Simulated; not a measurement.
# Nb5B6: one candidate structure, part 2 of 3

Where does Nb5B6 go from the start given, structure listed in a database for this formula (Cmmm, No. 65)?

DFT PBE, scalar-relativistic, plane waves, PAW.

## (3) Full relaxation

Changes to input.yaml since step 2:

```diff
@@ -20,3 +20,3 @@
 kpoints:
-  mp_grid: { grid: [6, 6, 6] }
+  mp_grid: { grid: [12, 12, 12] }
 hamiltonian:
@@ -25,3 +25,2 @@
   occupations: { method: gaussian, width: 0.1 }
-  lower_state_search: "off"
 output:
@@ -30 +29,6 @@
   eigenvalues: true
+relax:
+  adjacent_minimum: "off"
+  f_tol: 0.01
+  max_steps: 80
+  cell: { stress_tol: 0.05 }
```

The run is started by

```bash
$ dft run input.yaml --threads 4 --pin off --max-ram 10240MiB --backend cpu --events-out ev --progress --plain --runs-dir out
```

Standard output:

```text
Warning: RAYON_NUM_THREADS=4 ignored (pool sized by the plan → 4); use --threads N
basis.fft_grid_basis auto: the FFT boxes are laid along the combinations [[1, 1, 0], [0, 1, 0], [0, 0, 1]] of the cell's own vectors, 3.167, 11.554 and 3.317 Å long. The dense box has 24×80×24 points. Along the cell's own vectors, as sized, it would have 80×80×24, 3.33 times as many. Of the 8 symmetry operations that the crystal satisfies within crystal.symmetry.tolerance (time reversal apart; of a slab, those that keep its plane) the dense box along the cell's own vectors carries 8, and the one as laid loses 4 of those. basis.fft_grid_basis: typed keeps the cell's own vectors: state it where this run's energies or levels are differenced outside the engine with another run's, or held beside a run that keeps those vectors.
Engine: dft, aarch64-unknown-linux-gnu
Pseudopotentials: kind: paw
Pseudopotential: Nb, paw, valence charge 13, recommended cutoff 420 eV (normal), Nb.paw
Pseudopotential: B, paw, valence charge 3, recommended cutoff 420 eV (normal), B.paw
Functional definition: PBE
  parameter kappa = 0.804
  parameter beta = 0.06672455060314922
  exchange = pbe_x(kappa = kappa, mu = beta*pi^2/3)
  correlation = pbe_c(beta = beta)
Crystal: 11 atoms, lattice volume = 120.219 Å³
Basis set: ecut = 420 eV, 2373 PW (Γ), FFT grids on a1+a2, a2, a3, exchange–correlation on 48×160×48 points (8 copies of the dense FFT grid, shifted against one another)
Bands: 53, of which v1, the nominal top of the filled ones, is band 42 counted from 1 (41 counted from 0)
Symmetry: 8 space group operations
Space group: Cmmm (ITA 65), of the structure as read, at distance tolerance 4.9e-5 Å
k-points: 301 of 1728
Non-local potential: Nb, projectors of the file, l = 0: 3, l = 1: 2, l = 2: 2, l = 3: 1
Non-local potential: B, projectors of the file, l = 0: 2, l = 1: 2, l = 2: 1
PAW form: soft (Blöchl's): semilocal exchange-correlation on the pseudo side does not see the compensation charge
PAW one-centre angular grid: Nb, 590 points (default); XC on 64 Gauss nodes
PAW one-centre angular grid: B, 110 points (default); XC on 64 Gauss nodes
Initial density: superposition of atomic densities (neutral atoms: chi_scale 0, normalization atom), corrected by the library's trained network
Initial wavefunctions: pseudopotential atomic-orbital guess
Functional: x = pbe(κ = 0.804, μ = 0.2195149727645171), c = pbe(β = 0.06672455060314922)
SCF iter   1: F=—  HF=-23705.688222 eV  |F-HF|=—  |Δ(HF+E_count)|=         —  Δρ=4.60e-3  dr2=2.20e-1  ethr=1.77e-3  ⟨swp⟩=5.5  Hψ=62246  notcnv=0
preconditioner: auto → Kerker (q_TF=auto, 2.565 Å⁻¹)  [metal: Δε(μ)=0.002 eV  Ē_g=6.897 eV  σ=0.100 eV  W_gap=0.01  n_scr=34 (ndim 8)  ℏωp=22.2 eV  f_vac=0.000  D(μ)=3.53/eV (n_scr^D=26)]
SCF iter   2: F=—  HF=-23705.679572 eV  |F-HF|=—  |Δ(HF+E_count)|=   8.65e-3  Δρ=2.71e-3  dr2=9.89e-2  ethr=2.65e-4  ⟨swp⟩=1.0  Hψ=18361  notcnv=0
SCF iter   3: F=—  HF=-23705.674216 eV  |F-HF|=—  |Δ(HF+E_count)|=   5.36e-3  Δρ=4.34e-4  dr2=2.44e-3  ethr=1.19e-4  ⟨swp⟩=1.5  Hψ=14883  notcnv=0
SCF iter   4: F=—  HF=-23705.673953 eV  |F-HF|=—  |Δ(HF+E_count)|=   2.63e-4  Δρ=1.28e-4  dr2=1.55e-4  ethr=2.94e-6  ⟨swp⟩=1.5  Hψ=15015  notcnv=0
SCF iter   5: F=—  HF=-23705.673940 eV  |F-HF|=—  |Δ(HF+E_count)|=   1.38e-5  Δρ=4.39e-5  dr2=3.97e-6  ethr=1.87e-7  ⟨swp⟩=2.0  Hψ=17058  notcnv=0
SCF iter   6: F=—  HF=-23705.673940 eV  |F-HF|=—  |Δ(HF+E_count)|=   6.68e-8  Δρ=8.61e-6  dr2=1.16e-7  ethr=4.79e-9  ⟨swp⟩=2.0  Hψ=21192  notcnv=0
SCF iter   7: F=-23705.673940 eV  HF=-23705.673940 eV  |F-HF|=2.70e-9  |Δ(HF+E_count)|=   1.64e-8  Δρ=1.52e-6  dr2=4.41e-9  ethr=1.20e-10  ⟨swp⟩=9.3  Hψ=59205  notcnv=0
SCF 1 converged in 7 iterations: F = -23705.673940 eV  dr2 = 4.41e-9
relax step   1: F+E_penalty+E_count = -23705.67393965 eV  Δ(F+E_penalty+E_count) = +0.000e0 eV  max|allowed force component| = 5.919e-2 eV/Å  Δτ_max = 0.0000 Å  P = -1.721 GPa  Ω = 120.219 Å³  (7 SCF iters, dr2 threshold 1.00e-7 eV, accepted)
Crystal: 11 atoms, lattice volume = 118.852 Å³
Basis set: ecut = 420 eV, 2337 PW (Γ), FFT grids on a1+a2, a2, a3, exchange–correlation on 48×160×48 points (8 copies of the dense FFT grid, shifted against one another)
Initial density: handed on by an earlier stage of this run
Initial wavefunctions: those handed on with the density
iter 1 solved again at ethr=1.43e-5 eV; its pass at ethr=3.10e-3 eV (dr2=1.19e-2 eV) is discarded
SCF iter   1: F=—  HF=-23705.678145 eV  |F-HF|=—  |Δ(HF+E_count)|=         —  Δρ=1.89e-3  dr2=1.12e-2  ethr=1.43e-5  ⟨swp⟩=2.0  Hψ=64505  notcnv=0
preconditioner: auto → Kerker (q_TF=auto, 2.570 Å⁻¹)  [metal: Δε(μ)=0.001 eV  Ē_g=6.975 eV  σ=0.100 eV  W_gap=0.01  n_scr=34 (ndim 8)  ℏωp=22.3 eV  f_vac=0.000  D(μ)=3.42/eV (n_scr^D=26)]
SCF iter   2: F=—  HF=-23705.676749 eV  |F-HF|=—  |Δ(HF+E_count)|=   1.40e-3  Δρ=1.05e-3  dr2=4.02e-3  ethr=1.35e-5  ⟨swp⟩=1.0  Hψ=15953  notcnv=0
SCF iter   3: F=—  HF=-23705.676119 eV  |F-HF|=—  |Δ(HF+E_count)|=   6.29e-4  Δρ=1.23e-4  dr2=1.59e-4  ethr=4.85e-6  ⟨swp⟩=2.0  Hψ=20099  notcnv=0
SCF iter   4: F=—  HF=-23705.676106 eV  |F-HF|=—  |Δ(HF+E_count)|=   1.31e-5  Δρ=3.44e-5  dr2=9.34e-6  ethr=1.91e-7  ⟨swp⟩=1.1  Hψ=16013  notcnv=0
iter 5 did not close the SCF: its close was put off for the readings that it lacked (scf_convergence_deferred on its scf_iter line)
SCF iter   5: F=-23705.676105 eV  HF=-23705.676105 eV  |F-HF|=2.48e-7  |Δ(HF+E_count)|=   8.42e-7  Δρ=7.50e-6  dr2=2.84e-7  ethr=1.12e-8  ⟨swp⟩=1.6  Hψ=17056  notcnv=0
SCF iter   6: F=-23705.676105 eV  HF=-23705.676105 eV  |F-HF|=8.43e-9  |Δ(HF+E_count)|=   1.38e-8  Δρ=2.41e-6  dr2=1.21e-8  ethr=3.42e-10  ⟨swp⟩=3.0  Hψ=49465  notcnv=0
SCF 2 converged in 6 iterations: F = -23705.676105 eV  dr2 = 1.21e-8
relax step   2: F+E_penalty+E_count = -23705.67610535 eV  Δ(F+E_penalty+E_count) = -2.166e-3 eV  max|allowed force component| = 6.309e-2 eV/Å  Δτ_max = 0.0080 Å  P = +1.361 GPa  Ω = 118.852 Å³  energy of the carried Pulay correction = +1.184e-3 eV  (6 SCF iters, dr2 threshold 1.10e-6 eV, accepted)
Crystal: 11 atoms, lattice volume = 119.487 Å³
Basis set: ecut = 420 eV, 2357 PW (Γ), FFT grids on a1+a2, a2, a3, exchange–correlation on 48×160×48 points (8 copies of the dense FFT grid, shifted against one another)
iter 1 solved again at ethr=6.96e-6 eV; its pass at ethr=3.10e-3 eV (dr2=5.77e-3 eV) is discarded
SCF iter   1: F=—  HF=-23705.679446 eV  |F-HF|=—  |Δ(HF+E_count)|=         —  Δρ=9.82e-4  dr2=5.62e-3  ethr=6.96e-6  ⟨swp⟩=1.2  Hψ=57635  notcnv=0
preconditioner: auto → Kerker (q_TF=auto, 2.568 Å⁻¹)  [metal: Δε(μ)=0.005 eV  Ē_g=6.930 eV  σ=0.100 eV  W_gap=0.03  n_scr=34 (ndim 8)  ℏωp=22.3 eV  f_vac=0.000  D(μ)=3.52/eV (n_scr^D=26)]
SCF iter   2: F=—  HF=-23705.679104 eV  |F-HF|=—  |Δ(HF+E_count)|=   3.42e-4  Δρ=5.74e-4  dr2=2.44e-3  ethr=6.77e-6  ⟨swp⟩=1.0  Hψ=15953  notcnv=0
SCF iter   3: F=—  HF=-23705.678897 eV  |F-HF|=—  |Δ(HF+E_count)|=   2.07e-4  Δρ=7.79e-5  dr2=7.96e-5  ethr=2.94e-6  ⟨swp⟩=1.1  Hψ=16047  notcnv=0
SCF iter   4: F=—  HF=-23705.678892 eV  |F-HF|=—  |Δ(HF+E_count)|=   5.40e-6  Δρ=2.66e-5  dr2=3.68e-6  ethr=9.59e-8  ⟨swp⟩=2.1  Hψ=19200  notcnv=0
iter 5 did not close the SCF: its close was put off for the readings that it lacked (scf_convergence_deferred on its scf_iter line)
SCF iter   5: F=-23705.678891 eV  HF=-23705.678892 eV  |F-HF|=1.83e-7  |Δ(HF+E_count)|=   3.39e-7  Δρ=9.19e-6  dr2=2.24e-7  ethr=4.43e-9  ⟨swp⟩=2.1  Hψ=21214  notcnv=0
SCF iter   6: F=-23705.678892 eV  HF=-23705.678892 eV  |F-HF|=7.06e-9  |Δ(HF+E_count)|=   3.67e-8  Δρ=2.48e-6  dr2=1.06e-8  ethr=2.70e-10  ⟨swp⟩=2.8  Hψ=46619  notcnv=0
SCF 3 converged in 6 iterations: F = -23705.678892 eV  dr2 = 1.06e-8
relax step   3: F+E_penalty+E_count = -23705.67889153 eV  Δ(F+E_penalty+E_count) = -2.786e-3 eV  max|allowed force component| = 2.010e-2 eV/Å  Δτ_max = 0.0055 Å  P = -0.052 GPa  Ω = 119.487 Å³  energy of the carried Pulay correction = +6.326e-4 eV  (6 SCF iters, dr2 threshold 1.10e-6 eV, accepted)
Crystal: 11 atoms, lattice volume = 119.460 Å³
Basis set: ecut = 420 eV, 2349 PW (Γ), FFT grids on a1+a2, a2, a3, exchange–correlation on 48×160×48 points (8 copies of the dense FFT grid, shifted against one another)
iter 1 solved again at ethr=8.46e-8 eV; its pass at ethr=3.10e-3 eV (dr2=7.02e-5 eV) is discarded
SCF iter   1: F=—  HF=-23705.679013 eV  |F-HF|=—  |Δ(HF+E_count)|=         —  Δρ=1.75e-4  dr2=7.16e-5  ethr=8.46e-8  ⟨swp⟩=2.5  Hψ=69176  notcnv=0
preconditioner: auto → Kerker (q_TF=auto, 2.568 Å⁻¹)  [metal: Δε(μ)=0.004 eV  Ē_g=6.936 eV  σ=0.100 eV  W_gap=0.02  n_scr=34 (ndim 8)  ℏωp=22.3 eV  f_vac=0.000  D(μ)=3.52/eV (n_scr^D=26)]
SCF iter   2: F=—  HF=-23705.679007 eV  |F-HF|=—  |Δ(HF+E_count)|=   5.90e-6  Δρ=1.02e-4  dr2=2.73e-5  ethr=8.46e-8  ⟨swp⟩=1.0  Hψ=15953  notcnv=0
SCF iter   3: F=—  HF=-23705.678998 eV  |F-HF|=—  |Δ(HF+E_count)|=   8.61e-6  Δρ=1.16e-5  dr2=8.24e-7  ethr=3.29e-8  ⟨swp⟩=2.1  Hψ=20453  notcnv=0
SCF iter   4: F=—  HF=-23705.678998 eV  |F-HF|=—  |Δ(HF+E_count)|=   1.65e-7  Δρ=4.26e-6  dr2=7.75e-8  ethr=9.93e-10  ⟨swp⟩=2.1  Hψ=19839  notcnv=0
iter 5 did not close the SCF: its close was put off for the readings that it lacked (scf_convergence_deferred on its scf_iter line)
SCF iter   5: F=-23705.678998 eV  HF=-23705.678998 eV  |F-HF|=3.01e-9  |Δ(HF+E_count)|=   6.05e-9  Δρ=1.10e-6  dr2=3.72e-9  ethr=9.34e-11  ⟨swp⟩=1.5  Hψ=16552  notcnv=0
SCF iter   6: F=-23705.678998 eV  HF=-23705.678998 eV  |F-HF|=4.87e-10  |Δ(HF+E_count)|=  9.86e-10  Δρ=2.60e-7  dr2=5.19e-10  ethr=4.49e-12  ⟨swp⟩=2.3  Hψ=46383  notcnv=0
SCF 4 converged in 6 iterations: F = -23705.678998 eV  dr2 = 5.19e-10
relax step   4: F+E_penalty+E_count = -23705.67899827 eV  Δ(F+E_penalty+E_count) = -1.067e-4 eV  max|allowed force component| = 3.217e-3 eV/Å  Δτ_max = 0.0015 Å  P = +0.006 GPa  Ω = 119.460 Å³  energy of the carried Pulay correction = +6.566e-4 eV  (6 SCF iters, dr2 threshold 2.53e-8 eV, accepted)
Crystal: 11 atoms, lattice volume = 119.464 Å³
iter 1 solved again at ethr=1.81e-9 eV; its pass at ethr=3.10e-3 eV (dr2=1.50e-6 eV) is discarded
SCF iter   1: F=—  HF=-23705.678999 eV  |F-HF|=—  |Δ(HF+E_count)|=         —  Δρ=3.57e-5  dr2=1.71e-6  ethr=1.81e-9  ⟨swp⟩=3.0  Hψ=70984  notcnv=0
preconditioner: auto → Kerker (q_TF=auto, 2.568 Å⁻¹)  [metal: Δε(μ)=0.005 eV  Ē_g=6.935 eV  σ=0.100 eV  W_gap=0.03  n_scr=34 (ndim 8)  ℏωp=22.3 eV  f_vac=0.000  D(μ)=3.52/eV (n_scr^D=26)]
SCF iter   2: F=—  HF=-23705.678999 eV  |F-HF|=—  |Δ(HF+E_count)|=   7.76e-8  Δρ=2.03e-5  dr2=6.05e-7  ethr=1.81e-9  ⟨swp⟩=1.6  Hψ=16233  notcnv=0
SCF iter   3: F=—  HF=-23705.678999 eV  |F-HF|=—  |Δ(HF+E_count)|=   1.88e-7  Δρ=2.52e-6  dr2=1.80e-8  ethr=7.28e-10  ⟨swp⟩=2.0  Hψ=21070  notcnv=0
iter 4 did not close the SCF: its close was put off for the readings that it lacked (scf_convergence_deferred on its scf_iter line)
SCF iter   4: F=-23705.678999 eV  HF=-23705.678999 eV  |F-HF|=8.44e-10  |Δ(HF+E_count)|=   4.40e-9  Δρ=7.24e-7  dr2=1.13e-9  ethr=2.17e-11  ⟨swp⟩=2.0  Hψ=21141  notcnv=0
iter 5 did not close the SCF: its close was put off for the readings that it lacked (scf_convergence_deferred on its scf_iter line)
SCF iter   5: F=-23705.678999 eV  HF=-23705.678999 eV  |F-HF|=1.09e-10  |Δ(HF+E_count)|=  1.27e-10  Δρ=1.29e-7  dr2=1.04e-10  ethr=1.36e-12  ⟨swp⟩=2.1  Hψ=21852  notcnv=0
SCF iter   6: F=-23705.678999 eV  HF=-23705.678999 eV  |F-HF|=1.09e-11  |Δ(HF+E_count)|=  1.82e-11  Δρ=3.98e-8  dr2=9.38e-12  ethr=1.00e-12  ⟨swp⟩=1.8  Hψ=36048  notcnv=0
SCF 5 converged in 6 iterations: F = -23705.678999 eV  dr2 = 9.38e-12
relax step   5: F+E_penalty+E_count = -23705.67899852 eV  Δ(F+E_penalty+E_count) = -2.508e-7 eV  max|allowed force component| = 9.607e-4 eV/Å  Δτ_max = 0.0002 Å  P = -0.003 GPa  Ω = 119.464 Å³  energy of the carried Pulay correction = +6.526e-4 eV  (6 SCF iters, dr2 threshold 6.76e-9 eV, accepted)
Initial wavefunctions: pseudopotential atomic-orbital guess (no wavefunctions were taken with the density)
iter 1 solved again at ethr=9.82e-9 eV; its pass at ethr=3.10e-3 eV (dr2=8.15e-6 eV) is discarded
SCF iter   1: F=—  HF=-23705.678363 eV  |F-HF|=—  |Δ(HF+E_count)|=         —  Δρ=1.42e-5  dr2=2.92e-8  ethr=9.82e-9  ⟨swp⟩=3.5  Hψ=108585  notcnv=0
SCF iter   2: F=—  HF=-23705.678363 eV  |F-HF|=—  |Δ(HF+E_count)|=   1.34e-7  Δρ=7.70e-6  dr2=7.94e-9  ethr=3.51e-11  ⟨swp⟩=2.0  Hψ=27232  notcnv=0
SCF iter   3: F=—  HF=-23705.678363 eV  |F-HF|=—  |Δ(HF+E_count)|=   2.72e-8  Δρ=5.04e-7  dr2=1.15e-10  ethr=9.57e-12  ⟨swp⟩=3.0  Hψ=31777  notcnv=0
iter 4 did not close the SCF: its close was put off for the readings that it lacked (scf_convergence_deferred on its scf_iter line)
SCF iter   4: F=-23705.678363 eV  HF=-23705.678363 eV  |F-HF|=3.64e-12  |Δ(HF+E_count)|=  8.00e-11  Δρ=7.65e-8  dr2=4.00e-12  ethr=1.00e-12  ⟨swp⟩=1.0  Hψ=15953  notcnv=0
iter 5 did not close the SCF: its close was put off for the readings that it lacked (scf_convergence_deferred on its scf_iter line)
SCF iter   5: F=-23705.678363 eV  HF=-23705.678363 eV  |F-HF|=3.64e-12  |Δ(HF+E_count)|=  3.64e-12  Δρ=1.41e-8  dr2=2.81e-13  ethr=1.00e-12  ⟨swp⟩=1.0  Hψ=15953  notcnv=0
iter 6 did not close the SCF: its close was put off for the readings that it lacked (scf_convergence_deferred on its scf_iter line)
SCF iter   6: F=-23705.678363 eV  HF=-23705.678363 eV  |F-HF|=3.64e-12  |Δ(HF+E_count)|=  3.64e-12  Δρ=1.83e-9  dr2=5.40e-15  ethr=1.00e-12  ⟨swp⟩=1.0  Hψ=15953  notcnv=0
iter 7 did not close the SCF: its close was put off for the readings that it lacked (scf_convergence_deferred on its scf_iter line)
SCF iter   7: F=-23705.678363 eV  HF=-23705.678363 eV  |F-HF|=3.64e-12  |Δ(HF+E_count)|=  7.28e-12  Δρ=5.16e-10  dr2=7.73e-16  ethr=1.00e-12  ⟨swp⟩=1.0  Hψ=15953  notcnv=0
SCF iter   8: F=-23705.678363 eV  HF=-23705.678363 eV  |F-HF|=3.64e-12  |Δ(HF+E_count)|=  3.64e-12  Δρ=1.58e-10  dr2=8.54e-17  ethr=1.00e-12  ⟨swp⟩=1.5  Hψ=35668  notcnv=0
SCF 6 converged in 8 iterations: F = -23705.678363 eV  dr2 = 8.54e-17
relax step   6: F+E_penalty+E_count = -23705.67836318 eV  Δ(F+E_penalty+E_count) = +6.353e-4 eV  max|allowed force component| = 9.780e-4 eV/Å  Δτ_max = 0.0000 Å  P = -0.009 GPa  Ω = 119.464 Å³  stress off target by 2.05e-2 GPa  SCF on the basis re-selected at this cell (its energy is not comparable with the rows above)  (8 SCF iters)
basis re-selected at this cell: Δ(F+E_penalty+E_count) = +6.353e-4 eV, ΔP = -0.005 GPa vs the last step (what re-selecting the basis moved, of the pressure what is left beyond the Pulay correction that the steps carried, after the strain that the cell walked since its last selection, with what the two solves' SCF thresholds leave and, on support functions, any second-order correction that the steps lacked; it is no measure of the basis error at this ecutwfc). This SCF's stress stands 2.05e-2 GPa from its target on what of the cell is left free (relax.cell.stress_tol is 5.00e-2 GPa) and its largest allowed force component is 9.78e-4 eV/Å (relax.f_tol is 1.00e-2 eV/Å): within both
SCF converged after 8 iterations
Free energy (F): -23705.678363 eV
Harris-Foulkes:  -23705.678363 eV  (|F-HF|=3.64e-12)
Internal energy: -23705.660781 eV  (E = F + TS)
E sigma→0 (E₀):  -23705.669572 eV
Entropy (-TS):   -0.017583 eV (-1.598 meV/atom)
Fermi energy:    17.914345 eV
--- Per-component energies (eV) ---
  E_band       = -200.818218
  E_kinetic    = 2273.092946
  E_local      = -3522.628383  (includes V_loc(G=0)·N_el)
  E_nonlocal   = 657.382997
  E_hartree    = 1123.283525
  E_xc         = -1078.605570
  E_vxc        = -1304.713409  (∫ρ·V_xc dr)
  E_paw        = -15836.197539  (= ΣΔE_a)
  E_vpaw       = -550.519439  (= ΣTr[D̂ρ^β])
  E_aug_tail   = 0.000022  (compensation charges beyond the density's cutoff)
  E_ewald      = -7321.988778
  E_smearing   = -0.017583  (= −TS)
  E_closure    = 0.000000  (closes the sum)
  Σ components = -23705.678363   (vs F -23705.678363, Δ=0.00e0)
--- Forces (eV/Å), atoms counted from 1 ---
  atom   1  Nb     0.00000000     0.00000000     0.00000000
  atom   2  Nb     0.00000000    -0.00097800     0.00000000
  atom   3  Nb     0.00000000     0.00097800     0.00000000
  atom   4  Nb     0.00000000    -0.00086685     0.00000000
  atom   5  Nb     0.00000000     0.00086685     0.00000000
  atom   6  B      0.00000000    -0.00010219     0.00000000
  atom   7  B      0.00000000     0.00010219     0.00000000
  atom   8  B      0.00000000    -0.00067413     0.00000000
  atom   9  B      0.00000000     0.00067413     0.00000000
  atom  10  B      0.00000000    -0.00082244     0.00000000
  atom  11  B      0.00000000     0.00082244     0.00000000
  max |Σ_I F_I| component: 1.58e-30 eV/Å
--- Stress (GPa, compression-positive) ---
       -0.003278       0.000000       0.000000
        0.000000      -0.001950       0.000000
        0.000000       0.000000      -0.020503
  P = ⅓ Tr σ = -0.0086 GPa (-0.086 kbar)
--- Band table (eV; the first three rows and the last of 301) ---
  k-point 0: bands = ["-37.6324", "-37.0700", "-37.0534", "-36.9042", "-36.8557", "-13.8687", "-13.7465", "-13.5740", "-13.5128", "-13.2165", "-13.2039", "-13.1870", "-13.0613", "-13.0462", "-13.0044", "-12.8592", "-12.8045", "-12.7498", "-12.7295", "-12.6602", "5.0092", "6.6807", "7.1279", "9.4940", "10.8224", "12.7575", "13.8013", "13.8903", "14.1201", "14.2205", "14.3110", "14.3559", "14.3902", "14.5945", "14.6517", "14.9075", "15.1654", "16.2514", "16.2595", "18.0944", "18.6117", "18.6314", "18.7351", "18.8276", "19.2113", "19.3573", "19.3711", "20.0099", "20.3968", "20.4487", "20.4684", "20.8737", "20.8855"]
  k-point 1: bands = ["-37.6309", "-37.0660", "-37.0499", "-36.9054", "-36.8565", "-13.8659", "-13.7688", "-13.5716", "-13.5116", "-13.2613", "-13.2140", "-13.2088", "-13.0540", "-13.0203", "-12.9979", "-12.8768", "-12.8164", "-12.7529", "-12.7205", "-12.6632", "5.1069", "6.7504", "7.1597", "9.5872", "10.9133", "12.6276", "13.5575", "13.9814", "14.0212", "14.1791", "14.2311", "14.2374", "14.3784", "14.4071", "14.8618", "14.9393", "15.5074", "16.2493", "16.4842", "17.9563", "18.1819", "18.4058", "18.7441", "18.8514", "19.0916", "19.3215", "19.3393", "19.8444", "20.1995", "20.2388", "20.3842", "20.7334", "21.0818"]
  k-point 2: bands = ["-37.6270", "-37.0547", "-37.0399", "-36.9092", "-36.8592", "-13.8586", "-13.8295", "-13.5652", "-13.5128", "-13.3481", "-13.2810", "-13.2279", "-13.0331", "-12.9901", "-12.9791", "-12.9151", "-12.8413", "-12.7627", "-12.7034", "-12.6723", "5.3852", "6.9420", "7.2334", "9.8567", "11.1674", "12.4549", "12.7842", "13.5545", "13.8655", "14.2249", "14.3156", "14.3291", "14.3555", "14.5378", "14.7679", "15.3045", "15.8504", "16.1910", "17.0575", "17.5058", "17.6625", "18.0690", "18.2993", "18.7013", "19.1663", "19.1812", "19.2244", "19.4284", "19.7736", "19.8062", "20.7601", "20.9191", "21.2941"]
  k-point 300: bands = ["-37.6107", "-36.9917", "-36.9892", "-36.9439", "-36.8772", "-14.0702", "-13.8406", "-13.6275", "-13.5389", "-13.4914", "-13.4827", "-13.4616", "-13.0389", "-12.8885", "-12.8853", "-12.8764", "-12.8701", "-12.8644", "-12.7350", "-12.7047", "6.8432", "7.3245", "7.7625", "10.5975", "11.7142", "11.8381", "12.4712", "12.7228", "13.0381", "13.6333", "13.8763", "13.9141", "14.3380", "14.7093", "15.3896", "15.5261", "16.0347", "16.5077", "16.6480", "16.7370", "16.9827", "17.9547", "18.0705", "18.3015", "18.7699", "19.0707", "19.4007", "19.5234", "19.8185", "20.2501", "20.5300", "20.8582", "21.2157"]
--- Relaxed structure (5 steps of the walk, 5 accepted, 1 SCFs on fresh bases) ---
  F+E_penalty+E_count = -23705.67836318 eV   max|allowed force component| = 9.780e-4 eV/Å   (the final SCF, on the basis selected at the relaxed cell)
  cell:  # Å, volume = 119.4640 Å³
    - [1.5789470205453575, -11.42238789615494, 0.0]
    - [1.5789470205453575, 11.42238789615494, 0.0]
    - [0.0, 0.0, 3.311941705143353]
  atoms:
    - { symbol: Nb, position: [1.4029625079599442e-34, 1.4029625079599442e-34, 0.0] }
    - { symbol: Nb, position: [0.3858286586160183, 0.6141713413839817, 0.0] }
    - { symbol: Nb, position: [0.6141713413839817, 0.3858286586160183, 0.0] }
    - { symbol: Nb, position: [0.19438544149798614, 0.8056145585020138, 0.49999999999999994] }
    - { symbol: Nb, position: [0.8056145585020138, 0.19438544149798614, 0.49999999999999994] }
    - { symbol: B, position: [0.0816845960548852, 0.9183154039451148, 0.49999999999999994] }
    - { symbol: B, position: [0.9183154039451148, 0.0816845960548852, 0.49999999999999994] }
    - { symbol: B, position: [0.27256080454237064, 0.7274391954576294, 0.0] }
    - { symbol: B, position: [0.7274391954576294, 0.27256080454237064, 0.0] }
    - { symbol: B, position: [0.46030535495812885, 0.539694645041871, 0.49999999999999994] }
    - { symbol: B, position: [0.539694645041871, 0.46030535495812885, 0.49999999999999994] }
```

Run time: 3.5 min. Hardware: 4 threads of Arm Neoverse V1, shared host; peak memory 1.5 GiB.

Step by step:

| step | energy from step 1 (eV/cell) | largest force component (eV/Å) | pressure (GPa) | volume (Å³) |
| --- | --- | --- | --- | --- |
| 1 | 0.0000 | 0.0592 | -1.72 | 120.22 |
| 2 | -0.0022 | 0.0631 | 1.36 | 118.85 |
| 3 | -0.0050 | 0.0201 | -0.05 | 119.49 |
| 4 | -0.0051 | 0.0032 | 0.01 | 119.46 |
| 5 | -0.0051 | 0.0010 | 0.00 | 119.46 |
| 6 | -0.0044 | 0.0010 | -0.01 | 119.46 |

Step 1 is the start. Step 6 repeats the geometry before it on a plane-wave basis chosen anew for that cell, so its energy need not be comparable with the rows above.

Lengths and angles in the start's conventional setting:

|  | before | after | change |
| --- | --- | --- | --- |
| a (Å) | 3.167 | 3.158 | -0.3 % |
| b (Å) | 22.891 | 22.845 | -0.2 % |
| c (Å) | 3.317 | 3.312 | -0.1 % |
| volume (Å³/atom) | 10.93 | 10.86 | -0.6 % |
| shortest distance (Å) | 1.814 | 1.814 | 0.0 % |
| space group (0.01 Å) | Cmmm | Cmmm | same |

The run keeps the 8 symmetry operations of the start, so it could not have lowered the symmetry.

(Continued in part 3 of 3.)
